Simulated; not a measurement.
# WS2: a line through a two-coordinate scan, part 2 of 2

Aim: follow the energy of WS₂ (P-3m1, No. 164; 6 atoms in the cell) along one coordinate, equal engineering shear yz, xz and xy, with the other held at equal normal strain along x, y and z = −5.0 %.

DFT PBEsol, scalar-relativistic, plane waves, PAW. Earlier steps stand in the parts before.

## 6. Point (5.5 %, −5.0 %)

input.yaml

```yaml
crystal:
  lattice:
    - [2.9887617869, 0.0865167885, 0.0865167886]
    - [-1.4194551567, 2.5450852391, 0.0316673425]
    - [0.6482015075, 0.6482015075, 22.3924157133]
  atoms:
    - { symbol: W, position: [0.3333333333, 0.6666666667, 0.6345659624] }
    - { symbol: W, position: [0.6666666667, 0.3333333333, 0.3654340376] }
    - { symbol: S, position: [0.3333333333, 0.6666666667, 0.2989660749] }
    - { symbol: S, position: [0.6666666667, 0.3333333333, 0.5680485953] }
    - { symbol: S, position: [0.3333333333, 0.6666666667, 0.4319514047] }
    - { symbol: S, position: [0.6666666667, 0.3333333333, 0.7010339251] }
basis:
  ecutwfc: 420
kpoints:
  mp_grid: { grid: [12, 12, 2] }
hamiltonian:
  xc: pbesol
  pseudopotentials: { kind: paw, paw: { folder: soft_1 } }
scf:
  occupations: { method: gaussian, width: 0.05 }
output:
  forces: true
  stress: true
  eigenvalues: true
  write_density: true
  write_potential: true
  elf: true
  volumetric_format: npy
```

Started as:

```console
dft run input.yaml --threads 2 --pin off --max-ram 4096MiB --backend cpu --events-out ev --progress --plain --runs-dir out
```

Log:

```text
Warning: <dir> the record states the generating functional pbe (its physics header spells it `PBE`), which answers neither for hamiltonian.xc's functional nor for the pbesol family's — results may be inconsistent (PPs are generated against a specific XC)
Warning: <dir> the record states the generating functional pbe (its physics header spells it `PBE`), which answers neither for hamiltonian.xc's functional nor for the pbesol family's — results may be inconsistent (PPs are generated against a specific XC)
Warning: RAYON_NUM_THREADS=2 ignored (pool sized by the plan → 2); use --threads N
Engine: dft, aarch64-unknown-linux-gnu
Pseudopotentials: kind: paw
Pseudopotential: W, paw, valence charge 14, recommended cutoff 420 eV (normal), <dir>
Pseudopotential: S, paw, valence charge 6, recommended cutoff 420 eV (normal), <dir>
Functional definition: PBEsol
  exchange = pbesol_x
  correlation = pbesol_c
Crystal: 6 atoms, lattice volume = 172.799 Å³
Basis set: ecut = 420 eV, 3343 PW (Γ), exchange–correlation on 40×40×300 points (8 copies of the dense FFT grid, shifted against one another)
Bands: 32, of which v1, the nominal top of the filled ones, is band 26 counted from 1 (25 counted from 0)
Symmetry: 2 space group operations
Space group: P-1 (ITA 2), of the structure as read, at distance tolerance 5.6e-5 Å
k-points: 148 of 288
Non-local potential: W, projectors of the file, l = 0: 3, l = 1: 2, l = 2: 2, l = 3: 1
Non-local potential: S, projectors of the file, l = 0: 2, l = 1: 2, l = 2: 1
PAW form: soft (Blöchl's): semilocal exchange-correlation on the pseudo side does not see the compensation charge
PAW frozen core: W, regenerated for the run's functional, and the local potential with it (the file was generated under x = pbe(κ = 0.804, μ = 0.2195149727645171), c = pbe(β = 0.06672455060314922))
PAW frozen core: S, regenerated for the run's functional, and the local potential with it (the file was generated under x = pbe(κ = 0.804, μ = 0.2195149727645171), c = pbe(β = 0.06672455060314922))
PAW one-centre angular grid: W, 590 points (default); XC on 64 Gauss nodes
PAW one-centre angular grid: S, 110 points (default); XC on 64 Gauss nodes
Initial density: superposition of atomic densities (neutral atoms: chi_scale 0, normalization atom)
Initial wavefunctions: pseudopotential atomic-orbital guess
Functional: x = pbesol(κ = 0.804, μ = 0.12345679012345678), c = pbesol(β = 0.046)
SCF iter   1: F=—  HF=-24059.193473 eV  |F-HF|=—  |Δ(HF+E_count)|=         —  Δρ=3.70e-2  dr2=3.62e0  ethr=3.10e-3  ⟨swp⟩=11.9  Hψ=32675  notcnv=0
preconditioner: auto → none  [insulator: Δε(μ)=1.373 eV  Ē_g=9.566 eV  σ=0.050 eV  W_gap=1.00  n_scr=14 (ndim 8)  ℏωp=16.9 eV  f_vac=0.446  D(μ)=0.00/eV (n_scr^D=0)  ε∞_Penn≈4.1]
SCF iter   2: F=—  HF=-24058.491556 eV  |F-HF|=—  |Δ(HF+E_count)|=   7.02e-1  Δρ=2.18e-2  dr2=2.50e0  ethr=3.10e-3  ⟨swp⟩=4.8  Hψ=12527  notcnv=0  defer=267
SCF iter   3: F=—  HF=-24058.212681 eV  |F-HF|=—  |Δ(HF+E_count)|=   2.79e-1  Δρ=1.43e-2  dr2=1.08e0  ethr=3.10e-3  ⟨swp⟩=4.8  Hψ=11225  notcnv=0  defer=261
SCF iter   4: F=—  HF=-24058.100548 eV  |F-HF|=—  |Δ(HF+E_count)|=   1.12e-1  Δρ=8.52e-3  dr2=5.82e-1  ethr=2.08e-3  ⟨swp⟩=3.0  Hψ=7210  notcnv=0  defer=267
SCF iter   5: F=—  HF=-24058.032204 eV  |F-HF|=—  |Δ(HF+E_count)|=   6.83e-2  Δρ=4.81e-3  dr2=2.73e-2  ethr=1.12e-3  ⟨swp⟩=3.0  Hψ=7071  notcnv=0  defer=265
SCF iter   6: F=—  HF=-24058.028256 eV  |F-HF|=—  |Δ(HF+E_count)|=   3.95e-3  Δρ=1.60e-3  dr2=2.64e-3  ethr=5.25e-5  ⟨swp⟩=2.3  Hψ=7941  notcnv=0  defer=265
SCF iter   7: F=—  HF=-24058.027902 eV  |F-HF|=—  |Δ(HF+E_count)|=   3.54e-4  Δρ=3.76e-4  dr2=1.75e-4  ethr=5.08e-6  ⟨swp⟩=2.4  Hψ=7279  notcnv=0  defer=265
SCF iter   8: F=—  HF=-24058.027886 eV  |F-HF|=—  |Δ(HF+E_count)|=   1.66e-5  Δρ=9.74e-5  dr2=3.39e-5  ethr=3.36e-7  ⟨swp⟩=2.5  Hψ=8101  notcnv=0  defer=265
SCF iter   9: F=—  HF=-24058.027917 eV  |F-HF|=—  |Δ(HF+E_count)|=   3.15e-5  Δρ=2.09e-5  dr2=5.02e-7  ethr=6.52e-8  ⟨swp⟩=2.4  Hψ=7398  notcnv=0  defer=265
SCF iter  10: F=-24058.027917 eV  HF=-24058.027917 eV  |F-HF|=1.83e-8  |Δ(HF+E_count)|=   5.17e-8  Δρ=4.16e-6  dr2=2.83e-8  ethr=1.92e-10  ⟨swp⟩=23.2  Hψ=50643  notcnv=0
SCF 1 converged in 10 iterations: F = -24058.027917 eV  dr2 = 2.83e-8
WARN: The output density's exchange-correlation potential varies sharply where the density is thin. Do not read a vacuum level from v_tot or v_xc, or from such a field of the output density. On a cell that repeats whose density bears no net charge and no dipole along the vacuum's axis use v_es (v_loc + v_h of the components); under efield.dipole_correction with no amplitude use v_es + v_field, which holds any external_charges[].barrier, or the levels of the report's work_function block, which leave it out; under a non-zero efield.amplitude the vacuum is tilted and has no level; on a cell that repeats and bears such a dipole with no correction it is tilted too, and efield.dipole_correction with no amplitude gives each side of its ramp a level where efield: is served; in a cell that repeats whose density bears a net charge (total_charge, or a fill off its count) it is curved and has none; of a slab under crystal.periodic whose density bears no net charge use v_es, which has a level on each side, short of where the two are joined; of another it falls or rises all the way out and has none; of a slab beside external_charges read slab_vacuum_level instead, which it has where they leave it neutral. The grid or the basis barely resolves most such structure, and the values can differ between equally converged runs; as a rule a tighter scf.convergence.dr2_threshold does not remove it. Where the density itself ripples (under the LDA too) a higher basis.ecutwfc lessens it. The files hold the spikes' plane waves up to the density's cutoff. Files: v_tot_of_output_density and the like, and their columns of v_z.tsv (output.write_potential); v_xc_of_output_density and the like, and their columns of v_comp_z.tsv (output.write_potential_components). Measured: with its Gaussian average of σ = 0.25 Å subtracted twice, the exchange-correlation potential is over 0.1 eV at 30 of the grid points where the equally averaged density (valence and model cores) is under 1e-3 e/Å³, and 0.141 eV at the most among them, at an averaged density of 3.0e-8 e/Å³. The input density's (outcome.potential() and, of a run that writes arrays, v_tot and v_xc) is over 0.1 eV, so measured, at 12 points of its own thin density, 0.156 eV at the most. See output.write_potential in the manual, Limitations
SCF converged after 10 iterations
Free energy (F): -24058.027917 eV
Harris-Foulkes:  -24058.027917 eV  (|F-HF|=1.83e-8)
Internal energy: -24058.027917 eV  (E = F + TS)
E sigma→0 (E₀):  -24058.027917 eV
Fermi energy:    5.669523 eV
--- Per-component energies (eV) ---
  E_band       = -729.114719
  E_kinetic    = 1306.171918
  E_local      = -32982.007167  (includes V_loc(G=0)·N_el)
  E_nonlocal   = 95.974935
  E_hartree    = 16016.312232
  E_xc         = -898.093945
  E_vxc        = -810.955980  (∫ρ·V_xc dr)
  E_paw        = -19274.546297  (= ΣΔE_a)
  E_vpaw       = -370.932013  (= ΣTr[D̂ρ^β])
  E_aug_tail   = 0.000303  (compensation charges beyond the density's cutoff)
  E_ewald      = 11677.468591
  E_core_change = 0.691513  (= ΣΔE_core)
  E_smearing   = -0.000000  (= −TS)
  E_closure    = 0.000000  (closes the sum)
  Σ components = -24058.027917   (vs F -24058.027917, Δ=0.00e0)
--- Forces (eV/Å), atoms counted from 1 ---
  atom   1  W     -0.61235738     0.03813605     0.36985381
  atom   2  W      0.61235738    -0.03813605    -0.36985381
  atom   3  S      1.06258621     1.38364958    -3.67615054
  atom   4  S      1.62434311     1.30275238    -3.95497781
  atom   5  S     -1.62434311    -1.30275238     3.95497781
  atom   6  S     -1.06258621    -1.38364958     3.67615054
  max |Σ_I F_I| component: 2.22e-16 eV/Å
--- Stress (GPa, compression-positive) ---
       19.931631      -4.551945      -7.256796
       -4.551945      20.285333      -7.201019
       -7.256796      -7.201018      21.136919
  P = ⅓ Tr σ = 20.4513 GPa (204.513 kbar)
--- Band table (eV; the first three rows and the last of 148) ---
  k-point 0: bands = ["-69.0332", "-69.0332", "-33.5923", "-33.5922", "-33.2154", "-33.2154", "-33.0992", "-33.0992", "-11.5804", "-11.4754", "-9.3774", "-9.1437", "-3.2327", "-2.7226", "0.4777", "0.5626", "1.4989", "1.5050", "1.5118", "2.4776", "2.5057", "2.5856", "2.8451", "2.9185", "3.9517", "4.9233", "7.3241", "7.3958", "7.9344", "7.9881", "8.3540", "8.3659"]
  k-point 1: bands = ["-69.0332", "-69.0332", "-33.5923", "-33.5922", "-33.2154", "-33.2154", "-33.0992", "-33.0992", "-11.5804", "-11.4754", "-9.3774", "-9.1437", "-3.2327", "-2.7226", "0.4777", "0.5626", "1.4990", "1.5050", "1.5119", "2.4776", "2.5057", "2.5856", "2.8451", "2.9185", "3.9517", "4.9233", "7.3241", "7.3958", "7.9345", "7.9881", "8.3541", "8.3659"]
  k-point 2: bands = ["-69.0301", "-69.0301", "-33.5829", "-33.5829", "-33.2396", "-33.2396", "-33.1359", "-33.1358", "-11.4251", "-11.3192", "-9.3292", "-9.1037", "-3.0673", "-2.5586", "0.3757", "0.4708", "1.1262", "1.3733", "1.4788", "1.8752", "2.3873", "2.4130", "2.8447", "3.2257", "3.9722", "4.7903", "7.4440", "7.5140", "7.7110", "7.7375", "8.3205", "8.3605"]
  k-point 147: bands = ["-68.9813", "-68.9813", "-33.8678", "-33.8678", "-33.4500", "-33.4500", "-33.3824", "-33.3824", "-8.4955", "-8.4245", "-8.3773", "-8.3579", "-3.0635", "-2.9246", "-1.6177", "-1.4961", "-0.8824", "-0.6685", "0.1006", "0.2496", "2.1951", "2.2546", "2.9525", "3.0360", "3.6031", "3.6178", "8.0103", "8.0858", "8.2832", "8.4402", "8.6522", "8.8605"]
```

Run time: 79 s. Hardware: 2 threads of Arm Neoverse N1, shared host; peak memory 0.77 GiB.

Density in a lattice plane of the grid's cell (edges 2.99 and 22.41 Å, at 0.333 of the third edge), which holds W and S.

Values in e/Å³, 12 rows by 6 columns:
```
0.00 0.00 0.00 0.00 0.00 0.00
0.00 0.00 0.00 0.00 0.00 0.00
0.07 0.04 0.10 0.28 0.38 0.22
0.58 0.47 0.53 0.82 0.97 0.89
0.52 0.27 0.59 1.19 0.75 1.12
0.06 0.05 0.05 0.07 0.09 0.08
0.49 0.64 0.62 0.49 0.43 0.37
0.58 0.52 0.53 1.17 2.56 1.43
0.06 0.10 0.09 0.05 0.03 0.03
0.00 0.00 0.00 0.00 0.00 0.00
0.00 0.00 0.00 0.00 0.00 0.00
0.00 0.00 0.00 0.00 0.00 0.00
```
Columns run along the first of these edges and rows up along the second, over one cell in 6 and 12 even steps from the bottom left corner. Atoms in the plane (fractional): W at (0.67, 0.37), S at (0.67, 0.57), S at (0.67, 0.70).

ELF in the same plane.

Ten even steps from '0' (0.00) to '9' (0.94):
```
000000
000000
000000
000231
305999
727505
232344
414767
716858
000131
787313
364353
242656
787423
264000
000000
000000
000000
000000
000000
```
Columns run along the first of these edges and rows up along the second, over one cell in 6 and 20 even steps from the bottom left corner. Atoms in the plane (fractional): W at (0.67, 0.37), S at (0.67, 0.57), S at (0.67, 0.70).

Both are smooth fields of the valence electrons: close to the nuclei they are not physical.

Outside the cores ELF peaks at 0.96 beside S, off the lines to its neighbours, 0.9 Å from S; 0.86 on the S–W line, 0.7 Å from S; 0.85 in the shell around S, 0.7 Å from S.

Energy on the map's scale: 356 meV/atom.

## 7. Grid point (11.0 %, −5.0 %)

Edit input.yaml of step 6 so:

```diff
@@ -2,5 +2,5 @@
   lattice:
-    - [2.9887617869, 0.0865167885, 0.0865167886]
-    - [-1.4194551567, 2.5450852391, 0.0316673425]
-    - [0.6482015075, 0.6482015075, 22.3924157133]
+    - [2.9887617869, 0.1730335771, 0.1730335771]
+    - [-1.3445294199, 2.5018268448, 0.0633346849]
+    - [1.296403015, 1.296403015, 22.3924157133]
   atoms:
@@ -25,5 +25 @@
   eigenvalues: true
-  write_density: true
-  write_potential: true
-  elf: true
-  volumetric_format: npy
```

Started as:

```console
dft run input.yaml --threads 2 --pin off --max-ram 4096MiB --backend cpu --events-out ev --progress --plain --runs-dir out
```

Log, cut to the lines that bear on the results:

```text
Warning: <dir> the record states the generating functional pbe (its physics header spells it `PBE`), which answers neither for hamiltonian.xc's functional nor for the pbesol family's — results may be inconsistent (PPs are generated against a specific XC)
[...]
Warning: RAYON_NUM_THREADS=2 ignored (pool sized by the plan → 2); use --threads N
[...]
[... 4 set-up lines as earlier in the session ...]
[...]
Crystal: 6 atoms, lattice volume = 171.552 Å³
Basis set: ecut = 420 eV, 3335 PW (Γ), exchange–correlation on 48×40×320 points (8 copies of the dense FFT grid, shifted against one another)
Bands: 32, of which v1, the nominal top of the filled ones, is band 26 counted from 1 (25 counted from 0)
[... 2 set-up lines as earlier in the session ...]
k-points: 148 of 288
[...]
SCF iter   1: F=—  HF=-24057.491185 eV  |F-HF|=—  |Δ(HF+E_count)|=         —  Δρ=3.92e-2  dr2=3.98e0  ethr=3.10e-3  ⟨swp⟩=11.9  Hψ=32596  notcnv=0
[...]
SCF iter  10: F=-24056.196956 eV  HF=-24056.196956 eV  |F-HF|=5.34e-8  |Δ(HF+E_count)|=   1.60e-7  Δρ=5.51e-6  dr2=7.24e-8  ethr=1.92e-10  ⟨swp⟩=14.8  Hψ=30092  notcnv=0
[...]
SCF converged after 10 iterations
Free energy (F): -24056.196956 eV
[...]
E sigma→0 (E₀):  -24056.196956 eV
Fermi energy:    5.742115 eV
[...]
--- Forces (eV/Å), atoms counted from 1 ---
  atom   1  W     -0.65006278     0.10055135     1.37266421
  atom   2  W      0.65006278    -0.10055135    -1.37266421
  atom   3  S      2.31424290     2.65657361    -4.04447867
  atom   4  S      2.84937649     2.47567873    -5.26246198
  atom   5  S     -2.84937649    -2.47567873     5.26246198
  atom   6  S     -2.31424290    -2.65657361     4.04447867
[...]
--- Stress (GPa, compression-positive) ---
       23.589467      -8.259705     -14.073958
       -8.259704      25.373699     -13.695526
      -14.073958     -13.695525      25.066045
  P = ⅓ Tr σ = 24.6764 GPa (246.764 kbar)
--- Band table (eV; the first three rows and the last of 148) ---
[...]
```

Run time: 52 s. Hardware: 2 threads of Arm Neoverse N1, shared host; peak memory 0.79 GiB.

On the map this point reads 661 meV/atom.

## 8. What came out

What follows sums up all 2 parts.

```
equal engineering shear yz, xz and xy (%)  step  energy (meV/atom)  slope (meV/atom per %)  pressure (GPa)  band gap on the k-mesh (eV)  largest force on an atom (eV/Å)
                                    −11.0     3                753                     −97            25.4                         1.10                             8.71
                                     −5.5     4                368                     −45            20.5                         1.44                             4.87
                                      0.0     5                249                       0            19.0                         1.56                             3.55
                                      5.5     6                356                      38            20.5                         1.49                             4.47
                                     11.0     7                661                      72            24.7                         1.23                             6.48
```

Energies count from the relaxed crystal. Slopes come from the forces (and the stress, where the cell changes), not from differences of energies.

Of the points computed the energy is lowest at 0.0 %, 249 meV/atom from the zero. Energies and slopes round the minimum, fitted together, put the minimum at 0.00 %, with a curvature of about 7.5 meV/atom per %². Divided by the reference volume, that is a stiffness of about 360 GPa for this pattern of strain, with the ions clamped. The highest point computed, at −11.0 %, lies 504 meV/atom above the lowest. This is one cut through a surface in two coordinates; the map's lowest point lies off it. A rigid map gives upper bounds: relaxing the other coordinates can only lower a point. Spin-orbit coupling is left out, which matters for the bands of W.

The gaps are Kohn-Sham values of a semilocal functional, not quasiparticle or optical gaps. Such gaps usually fall short of the measured ones. The cell is layered and no dispersion term is used, so the spacing and stiffness across the layers are uncertain.
